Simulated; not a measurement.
# ThSb: stress in a strained cell

Aim: deform ThSb (x and y strained by +4 %, z held) and compute stress, forces and field gradients with LAPW, PAW and all-electron datasets made for the crystal.

Computed with an electronic-structure code (DFT PBE, scalar-relativistic, unless a step's input says otherwise).

## 1. The structure to begin with

It takes space group Fm-3m (No. 225, cubic). The conventional cell has a = 6.318 Å, b = 6.318 Å, c = 6.318 Å, α = 90.00°, β = 90.00°, γ = 90.00°. Around Th (site symmetry m-3m) lie 6 Sb at 3.16 Å. Sb (site symmetry m-3m) has 6 Th at 3.16 Å as nearest neighbours.

Structure file:

```xyz
2
Lattice="0.0000 3.1590 3.1590 3.1590 0.0000 3.1590 3.1590 3.1590 0.0000" Properties=species:S:1:pos:R:3 pbc="T T T"
Th    0.0000    0.0000    0.0000
Sb    3.1590    3.1590    3.1590
```

Atoms are numbered in the order of the input: Th1, Sb2.

## 2. After the deformation

Space group Fm-3m before, I4/mmm after.

## 3. LAPW, all electrons

The input, input.yaml:

```yaml
crystal:
  lattice:
    - [0.0, 3.28536, 3.159]
    - [3.28536, 0.0, 3.159]
    - [3.28536, 3.28536, 0.0]
  atoms:
    - { symbol: Th, position: [0.0, 0.0, 0.0] }
    - { symbol: Sb, position: [0.5, 0.5, 0.5] }
kpoints:
  mp_grid: { grid: [9, 9, 9] }
scf:
  occupations: { method: fermi_dirac, width: 0.05 }
hamiltonian:
  xc: pbe
  pseudopotentials: { kind: all_electron, lapw: { basis_error: 0.0005 } }
output:
  forces: true
  stress: true
  eigenvalues: true
```

The log of the run (excerpt; [...] marks lines left out):

```text
LAPW: plane waves up to 7.123 Å⁻¹, error target 5.0e-4 eV per atom; small_component_spin mean_spin; Sb in spheres of 1.600 Å, 23 of its electrons in bands, Dirac shells []; Th in spheres of 1.559 Å, 30 of its electrons in bands, Dirac shells []
[...]
Pseudopotentials: kind: all_electron
Pseudopotential: Th, LAPW, valence charge 30, Koelling and Harmon's equation, gaussian nucleus
Pseudopotential: Sb, LAPW, valence charge 23, Koelling and Harmon's equation, gaussian nucleus
Functional definition: PBE
[...]
Crystal: 2 atoms, lattice volume = 68.194 Å³
Basis set: ecut = 193.31399990464723 eV, 411 PW (Γ), exchange–correlation at level 2
Bands: 32, of which v1, the nominal top of the filled ones, is band 27 counted from 1 (26 counted from 0)
Symmetry: 16 space group operations
Space group: I4/mmm (ITA 139), of the structure as read, at distance tolerance 4.1e-5 Å
k-points: 75 of 729
[...]
SCF iter   1: F=—  HF=-895672.792836 eV  |F-HF|=—  |Δ(HF+E_count)|=         —  Δρ=1.50e-2  dr2=3.40e-1  ethr=6.41e-4  ⟨swp⟩=2.5  Hψ=15682  notcnv=0
[...]
the basis was enlarged: its passes take 163.3 KiB over the memory plan, 1 of 1 planned eigensolver slots
[...]
SCF iter   9: F=-895672.734798 eV  HF=-895672.734798 eV  |F-HF|=7.25e-8  |Δ(HF+E_count)|=   4.10e-7  Δρ=1.18e-5  dr2=8.97e-8  ethr=8.11e-10  ⟨swp⟩=3.0  Hψ=7685  notcnv=0
[...]
SCF converged after 9 iterations
Free energy (F): -895672.734798 eV
[...]
E sigma→0 (E₀):  -895672.728944 eV
Entropy (-TS):   -0.011707 eV (-5.853 meV/atom)
Fermi energy:    15.598504 eV
[...]
--- Forces (eV/Å), atoms counted from 1 ---
  atom   1  Th     0.00000000    -0.00000000    -0.00000000
  atom   2  Sb     0.00000000     0.00000000    -0.00000000
[...]
--- Stress (GPa, compression-positive) ---
       -5.476455       0.000000       0.000000
        0.000000      -5.476455       0.000000
        0.000000       0.000000       0.589265
  P = ⅓ Tr σ = -3.4545 GPa (-34.545 kbar)
--- Band table (eV; the first three rows and the last of 75) ---
[...]
```

It took 16 s on 1 thread, shared host.

Read from it: pressure -3.45 GPa; no gap.

## 4. Frozen-core PAW

input.yaml, as its differences from that of step 3:

```diff
@@ -14,3 +14,3 @@
   xc: pbe
-  pseudopotentials: { kind: all_electron, lapw: { basis_error: 0.0005 } }
+  pseudopotentials: { kind: paw }
 output:
@@ -19 +19,2 @@
   eigenvalues: true
+  efg: { contact_densities: true }
```

The log of the run (excerpt; [...] marks lines left out):

```text
Sb, Th: output.efg is read without spin–orbit coupling, which moves field gradients at and beside such atoms by some per cent and up to a factor of two; PAW files take it under magnetization.noncollinear and magnetization.spin_orbit
[...]
Pseudopotentials: kind: paw
Pseudopotential: Th, paw, valence charge 12, recommended cutoff 420 eV (normal)
Pseudopotential: Sb, paw, valence charge 15, recommended cutoff 420 eV (normal)
Functional definition: PBE
[...]
Crystal: 2 atoms, lattice volume = 68.194 Å³
Basis set: ecut = 420 eV, 1339 PW (Γ), exchange–correlation on 64×64×64 points (8 copies of the dense FFT grid, shifted against one another)
Bands: 18, of which v1, the nominal top of the filled ones, is band 14 counted from 1 (13 counted from 0)
Symmetry: 16 space group operations
Space group: I4/mmm (ITA 139), of the structure as read, at distance tolerance 4.1e-5 Å
k-points: 75 of 729
[...]
  atom   1  Th     0.00000000     0.00000000    -0.00000000
  atom   2  Sb     0.00000000     0.00000000     0.00000000
[...]
--- Stress (GPa, compression-positive) ---
       -5.505552       0.000000       0.000000
        0.000000      -5.505552       0.000000
        0.000000       0.000000       0.555234
  P = ⅓ Tr σ = -3.4853 GPa (-34.853 kbar)
--- PAW observables at the nuclei: V_zz in 10²¹ V/m², potentials from the cell's mean, atoms counted from 1 ---
  atom   1  Th V_zz =   -13.124216   η = 0.0000   by run symmetry: allowed
            electrostatic potential = -20415.804082 V   contact ρ = 31074624.866291 e/Å³
  atom   2  Sb V_zz =    -6.487191   η = 0.0000   by run symmetry: allowed
            electrostatic potential = -8413.446389 V   contact ρ = 1350053.128355 e/Å³
--- Band table (eV; the first three rows and the last of 75) ---
  k-point 0: bands = ["-28.5598", "-16.7356", "-16.7328", "-16.7025", "-16.6945", "-16.6945", "-6.3427", "-6.3371", "-6.3371", "1.6760", "10.6674", "10.6674", "10.7730", "11.8217", "11.8217", "12.0994", "12.5736", "12.7102"]
[...]
```

It took 4.8 s on 1 thread, shared host.

In short: pressure -3.49 GPa; no gap; Vzz Th1 -13.12 (η = 0.00), Sb2 -6.49 (η = 0.00) (10²¹ V/m²).

## 5. All-electron PAW on datasets made for the crystal

input.yaml, as its differences from that of step 4:

```diff
@@ -14,3 +14,3 @@
   xc: pbe
-  pseudopotentials: { kind: paw }
+  pseudopotentials: { kind: all_electron, datasets: crystal }
 output:
```

The log of the run (excerpt; [...] marks lines left out):

```text
[...]
Sb, Th: output.efg is read without spin–orbit coupling, which moves field gradients at and beside such atoms by some per cent and up to a factor of two; PAW files take it under magnetization.noncollinear and magnetization.spin_orbit
[...]
Pseudopotentials: kind: all_electron
Pseudopotential: Th, paw, valence charge 12, recommended cutoff 280 eV (normal), Koelling and Harmon's equation, gaussian nucleus
Pseudopotential: Sb, paw, valence charge 15, recommended cutoff 280 eV (normal), Koelling and Harmon's equation, gaussian nucleus
Functional definition: PBE
[...]
Crystal: 2 atoms, lattice volume = 68.194 Å³
Basis set: ecut = 280 eV, 733 PW (Γ), exchange–correlation on 50×50×54 points (8 copies of the dense FFT grid, shifted against one another)
Bands: 18, of which v1, the nominal top of the filled ones, is band 14 counted from 1 (13 counted from 0)
[...]
  atom   1  Th    -0.00000000     0.00000000     0.00000000
  atom   2  Sb     0.00000000     0.00000000     0.00000000
[...]
--- Stress (GPa, compression-positive) ---
       -5.477129       0.000000       0.000000
        0.000000      -5.477129       0.000000
        0.000000       0.000000       0.586594
  P = ⅓ Tr σ = -3.4559 GPa (-34.559 kbar)
--- PAW observables at the nuclei: V_zz in 10²¹ V/m², potentials from the cell's mean, atoms counted from 1 ---
  atom   1  Th V_zz =   -13.209942   η = 0.0000   by run symmetry: allowed
            electrostatic potential = -20415.989151 V   contact ρ = 31047088.468300 e/Å³
  atom   2  Sb V_zz =    -6.474723   η = 0.0000   by run symmetry: allowed
            electrostatic potential = -8413.382811 V   contact ρ = 1349938.212881 e/Å³
--- Band table (eV; the first three rows and the last of 75) ---
  k-point 0: bands = ["-24.8422", "-13.0289", "-13.0282", "-12.9960", "-12.9895", "-12.9895", "-2.6310", "-2.6235", "-2.6235", "5.3867", "14.3799", "14.3799", "14.4851", "15.5316", "15.5316", "15.8096", "16.2837"]
[...]
```

Run time: 13 s. Hardware: 1 thread, shared host.

This run gives: pressure -3.46 GPa; no gap; Vzz Th1 -13.21 (η = 0.00), Sb2 -6.47 (η = 0.00) (10²¹ V/m²).

## 6. Stress and forces compared

Stress (GPa, compression positive):

| method | xx | yy | zz | yz | xz | xy |
| --- | --- | --- | --- | --- | --- | --- |
| LAPW | -5.48 | -5.48 | 0.59 | 0.00 | 0.00 | 0.00 |
| PAW | -5.51 | -5.51 | 0.56 | 0.00 | 0.00 | 0.00 |
| crystal datasets | -5.48 | -5.48 | 0.59 | 0.00 | 0.00 | 0.00 |

| method | pressure (GPa) | Vzz Th1 (10²¹ V/m²) | Vzz Sb2 (10²¹ V/m²) | SCF cycles, all passes | time |
| --- | --- | --- | --- | --- | --- |
| LAPW | -3.45 | – | – | 9 | 16 s |
| PAW | -3.49 | -13.12 | -6.49 | 6 | 4.8 s |
| crystal datasets | -3.46 | -13.21 | -6.47 | 10 | 13 s |

## 7. Outcome

| quantity | value |
| --- | --- |
| pressure | LAPW -3.45, PAW -3.49, crystal datasets -3.46 GPa |
| largest shear or deviatoric stress (LAPW) | 4.04 GPa |

In words: The largest part of the stress beyond the pressure is 4.04 GPa in size, in the zz component; the atoms are carried along and not relaxed. No run of the undeformed cell stands beside it, so the pressure holds what the given cell had before the change. PAW: stress within 0.03 GPa of LAPW. Crystal datasets: stress within 0.01 GPa of LAPW. Spin-orbit coupling is left out, though the cell holds Th; in elements this heavy it can shift bands and gaps by tenths of an eV.
